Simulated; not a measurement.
# BH4ISi: trial inputs and their diagnosis

Aim: try 4 inputs for BH4ISi as typed, read how each ends, and find what has to change.

Method: the settings change from run to run; program: unnamed code, Gaussian basis.

### Step 1. The geometry

The structure was relaxed beforehand with PBE0-D4 in a triple-zeta def2 set. I takes a core potential in def2 sets; no spin-orbit term is included.

SMILES `[SiH3]BI`, 7 atoms, charge 0, spin multiplicity 1.

Atoms are counted from 1 here; the program's logs count them from 0.

Bond lengths: Si1–B2 2.009 Å, Si1–H4 1.489 Å, Si1–H5 1.489 Å, Si1–H6 1.488 Å, B2–I3 2.109 Å, B2–H7 1.191 Å. Angles: B2–Si1–H4 109.2°, B2–Si1–H5 108.7°, B2–Si1–H6 113.1°, H4–Si1–H5 108.2°, H4–Si1–H6 108.8°, H5–Si1–H6 108.7°, Si1–B2–I3 118.2°, Si1–B2–H7 127.0°, I3–B2–H7 114.8°.

### Step 2. Try 1

in.yaml

```yaml
crystal:
  periodic: [false, false, false]
  atoms:
    - {symbol: Si, position_ang: [-0.704693, 0.490888, -0.213454]}
    - {symbol: B, position_ang: [0.848071, -0.530635, 0.549821]}
    - {symbol: I, position_ang: [1.991086, -1.728200, -0.756793]}
    - {symbol: H, position_ang: [-1.637749, -0.461427, -0.876121]}
    - {symbol: H, position_ang: [-0.193987, 1.436124, -1.244891]}
    - {symbol: H, position_ang: [-1.455482, 1.263636, 0.812669]}
    - {symbol: H, position_ang: [1.214155, -0.538387, 1.683068]}
basis:
  gaussian: {orbitals: def2-TZVP, fitting: {mean_field: cc-pVTZ-jkfit}}
hamiltonian: {xc: {name: revPBE0}, pseudopotentials: {relativity: scalar}}
output: {forces: true}
```

The run is started by

```console
$ dft run in.yaml --threads 2 --pin off --events-out ev --progress --plain --max-ram 4352MiB
```

The log of the run:

```text
Functional definition: revPBE0
  name "revPBE0"
  cite "Zhang & Yang, Phys. Rev. Lett. 80, 890 (1998) doi:10.1103/PhysRevLett.80.890"
  cite "Adamo & Barone, J. Chem. Phys. 110, 6158 (1999) doi:10.1063/1.478522"
  cite "Perdew, Burke & Ernzerhof, Phys. Rev. Lett. 77, 3865 (1996) doi:10.1103/PhysRevLett.77.3865"
  parameter a = 0.25
  parameter kappa = 1.245
  parameter beta = 0.06672455060314922
  exchange = (1 - a)*pbe_x(kappa = kappa, mu = beta*pi^2/3) + a*exact_x
  correlation = pbe_c(beta = beta)
Error: <dir> the basis set cc-pVTZ-JKFIT has no functions for I
```

It took 0.05 s on 2 threads of Arm Neoverse V2, shared host.

**Diagnosis.** Refused before any calculation. The fitting set named has no entry for an element of this molecule. Cure: leave the fitting key out, or name a set that covers all elements and suits the basis.

### Step 3. Try 2

in.yaml

```yaml
crystal:
  periodic: [false, false, false]
  atoms:
    - {symbol: Si, position_ang: [-0.422816, 0.294533, -0.128072]}
    - {symbol: B, position_ang: [0.508843, -0.318381, 0.329893]}
    - {symbol: I, position_ang: [1.393760, -1.036920, -0.529755]}
    - {symbol: H, position_ang: [-1.146425, -0.322999, -0.525672]}
    - {symbol: H, position_ang: [-0.116392, 1.005287, -0.746935]}
    - {symbol: H, position_ang: [-0.873289, 0.758182, 0.487601]}
    - {symbol: H, position_ang: [0.849908, -0.376871, 1.009841]}
basis:
  gaussian: {orbitals: def2-SVP}
hamiltonian: {xc: {name: r2SCAN}, dispersion: d3bjatm}
accuracy: high
```

Same command.

The log of the run:

```text
Functional definition: r2SCAN
  name "r2SCAN"
  cite "Furness, Kaplan, Ning, Perdew & Sun, J. Phys. Chem. Lett. 11, 8208 (2020) doi:10.1021/acs.jpclett.0c02405"
  cite "Furness, Kaplan, Ning, Perdew & Sun, J. Phys. Chem. Lett. 11, 9248 (2020) doi:10.1021/acs.jpclett.0c03077"
  parent r2scan
  parameter k0 = 0.174
  parameter k1 = 0.065
  parameter a1 = 4.9479
  exchange = r2scan_x(k0 = k0, k1 = k1, a1 = a1)
  correlation = r2scan_c
1778 factors; integrals over basis functions are off by at most 3.5e-9 eV
mean field evaluation 1: about -16636.8434 eV, gradient 1.0e2 eV
mean field evaluation 2: about -16546.6583 eV, gradient 1.8e2 eV
mean field evaluation 4: about -16666.1880 eV, gradient 5.0e0 eV
mean field evaluation 8: about -16666.2601 eV, gradient 6.8e-2 eV
mean field evaluation 16: about -16666.2601 eV, gradient 7.4e-6 eV
mean field -16666.26009489 eV, -612.4737616902 hartree, gradient 7.2e-8 eV, S^2 0.000000; 0 other end points of the search recorded, 0 dependent functions left out
reference -16666.26009549 eV, -612.4737617123 hartree; 24, 24 occupied and 54, 54 virtual orbitals, 1778 factors
Total energy: -16666.30755310 eV, -612.4755057475 hartree
```

It took 5.5 s on 2 threads of Arm Neoverse V2, shared host.

What is wrong: The run converged, but a converged run isn't a right one. The geometry is squeezed well below its size. The shortest distance is 0.76 Å (B2–H7), against 1.19 Å in the relaxed molecule. Its energy is no property of the relaxed molecule. Cure: use the relaxed coordinates.

### Step 4. Try 3

in.yaml

```yaml
crystal:
  periodic: [false, false, false]
  atoms:
    - {symbol: Si, position_ang: [-0.704693, 0.490888, -0.213454]}
    - {symbol: B, position_ang: [0.848071, -0.530635, 0.549821]}
    - {symbol: I, position_ang: [1.991086, -1.728200, -0.756793]}
    - {symbol: H, position_ang: [-1.637749, -0.461427, -0.876121]}
    - {symbol: H, position_ang: [-0.193987, 1.436124, -1.244891]}
    - {symbol: H, position_ang: [-1.455482, 1.263636, 0.812669]}
    - {symbol: H, position_ang: [1.214155, -0.538387, 1.683068]}
basis:
  gaussian: {orbitals: def2-TZVP}
hamiltonian: {xc: {name: M06-2X}}
```

Launched as before.

The log of the run:

```text
Error: YAML parse error: error: line 13 column 19: hamiltonian.xc: no functional is named "M06-2X"; the names, which are not case-sensitive, are SVWN5, SPW92, PBE, PBE0, PBEsol, revPBE, revPBE0, RPBE, rPW86-PBE, HSE06, wPBEh, LC-wPBE, HISS, HF, BLYP, B3LYP, B3LYP5, BHLYP, CAM-B3LYP, r2SCAN, r2SCANh, r2SCAN0, r2SCAN50, B97, wB97, wB97X, wB97X-V, B97M-V, wB97M-V, B2PLYP, B2GP-PLYP, PBE0-DH, PBE-QIDH
  --> <input>:13:19
   |
11 | basis:
12 |   gaussian: {orbitals: def2-TZVP}
13 | hamiltonian: {xc: {name: M06-2X}}
   |                   ^ hamiltonian.xc: no functional is named "M06-2X"; the names, which are not case-sensitive, are SVWN5, SPW92, PBE, PBE0, PBEsol, revPBE, revPBE0, RPBE, rPW86-PBE, HSE06, wPBEh, LC-wPBE, HISS, HF, BLYP, B3LYP, B3LYP5, BHLYP, CAM-B3LYP, r2SCAN, r2SCANh, r2SCAN0, r2SCAN50, B97, wB97, wB97X, wB97X-V, B97M-V, wB97M-V, B2PLYP, B2GP-PLYP, PBE0-DH, PBE-QIDH
```

It took 0.05 s on 2 threads of Arm Neoverse V2, shared host.

**Diagnosis.** The program refused the input. The method's name isn't one that the program takes here. Fix: name a functional that the program knows.

### Step 5. Try 4

in.yaml

```yaml
crystal:
  periodic: [false, false, false]
  atoms:
    - {symbol: Si, position_ang: [-1.331676, 0.927644, -0.403370]}
    - {symbol: B, position_ang: [1.602622, -1.002755, 1.039011]}
    - {symbol: I, position_ang: [3.762608, -3.265826, -1.430132]}
    - {symbol: H, position_ang: [-3.094899, -0.871970, -1.655629]}
    - {symbol: H, position_ang: [-0.366582, 2.713882, -2.352505]}
    - {symbol: H, position_ang: [-2.750463, 2.387927, 1.535722]}
    - {symbol: H, position_ang: [2.294421, -1.017404, 3.180540]}
basis:
  gaussian: {orbitals: ANO-RCC-VTZP, point_charges: [{charge: 1.00, position_ang: [6.681, 0.714, 0.740]}]}
hamiltonian: {xc: {name: HSE06}, dispersion: d4}
output: {forces: true}
```

Launched as before.

The log of the run:

```text
Functional definition: HSE06
  name "HSE06"
  cite "Heyd, Scuseria & Ernzerhof, J. Chem. Phys. 118, 8207 (2003) doi:10.1063/1.1564060"
  cite "Krukau, Vydrov, Izmaylov & Scuseria, J. Chem. Phys. 125, 224106 (2006) doi:10.1063/1.2404663"
  cite "Heyd & Scuseria, J. Chem. Phys. 120, 7274 (2004) doi:10.1063/1.1668634"
  cite "Ernzerhof & Perdew, J. Chem. Phys. 109, 3313 (1998) doi:10.1063/1.476928"
  cite "Perdew, Burke & Ernzerhof, Phys. Rev. Lett. 77, 3865 (1996) doi:10.1103/PhysRevLett.77.3865"
  parent pbe
  parameter a = 0.25
  parameter omega = 0.11/bohr
  # The whole range is PBE's own exchange, as in plane waves. The composition of these papers is wPBEh.
  exchange = pbe_x - a*pbe_x_sr(omega) + a*exact_x_sr(omega)
  correlation = pbe_c
1675 factors; their error is unknown
103 factors; integrals over basis functions are off by at most 5.3e-6 eV
mean field evaluation 1: about -202221.4168 eV, gradient 3.1e1 eV
mean field evaluation 2: about -201997.0296 eV, gradient 1.3e2 eV
mean field evaluation 4: about -202071.1533 eV, gradient 9.9e1 eV
mean field evaluation 8: about -202229.2901 eV, gradient 2.1e-1 eV
mean field evaluation 16: about -202229.5386 eV, gradient 4.6e-5 eV
mean field evaluation 32: about -202186.9583 eV, gradient 6.5e1 eV
mean field evaluation 64: about -202227.8326 eV, gradient 5.2e0 eV
mean field evaluation 96: about -202229.0501 eV, gradient 4.2e0 eV
mean field -202229.53860235 eV, -7431.7984675317 hartree, gradient 2.4e-6 eV, S^2 0.000000; 8 other end points of the search recorded, 0 dependent functions left out
the calculation of the forces begins
reference -202229.53871128 eV, -7431.7984715348 hartree; 38, 38 occupied and 150, 150 virtual orbitals, 1675 factors
Total energy: -202229.64025422 eV, -7431.8022031691 hartree
Relativity: scalar
Atom 0 at    -1.331676     0.927644    -0.403370 Å, force    -1.193484     0.707723    -0.762356 eV/Å
Atom 1 at     1.602622    -1.002755     1.039011 Å, force     0.568087    -0.123015     1.791265 eV/Å
Atom 2 at     3.762608    -3.265826    -1.430132 Å, force    -0.243997     0.507567     0.451771 eV/Å
Atom 3 at    -3.094899    -0.871970    -1.655629 Å, force     1.152985     1.107459     0.811211 eV/Å
Atom 4 at    -0.366582     2.713882    -2.352505 Å, force    -0.555583    -1.150569     1.260466 eV/Å
Atom 5 at    -2.750463     2.387927     1.535722 Å, force     0.938985    -0.935325    -1.176484 eV/Å
Atom 6 at     2.294421    -1.017404     3.180540 Å, force    -0.652755     0.016734    -2.324894 eV/Å
Dipole moment:    -1.536540     0.881763     0.253172 e Å
```

Wall time 38 s (2 threads of Arm Neoverse V2, shared host); peak memory 0.95 GiB.

What is wrong: The run converged, but a converged run isn't a right one. The coordinates are in bohr but typed as ångström. The shortest distance is 2.25 Å (B2–H7), against 1.19 Å in the relaxed molecule. Its energy is no property of the relaxed molecule. To mend it, take the coordinates from the file in ångström, and remove the point charge.

### Step 6. Summary

```csv
try,level,ended,cause,time
1,revPBE0/def2-TZVP,refused,the fitting set named has no entry for an element of this molecule,0.05 s
2,r2SCAN/def2-SVP,converged,the geometry is squeezed well below its size,5.5 s
3,M06-2X/def2-TZVP,refused,the method's name isn't one that the program takes here,0.05 s
4,HSE06/ANO-RCC-VTZP,converged,the coordinates are in bohr but typed as ångström,38 s
```

2 refused, 2 converged. A refusal costs next to no computing time. The dangerous case is the input that converges on a wrong geometry, charge, spin, basis or grid: often only a look at the input shows it.
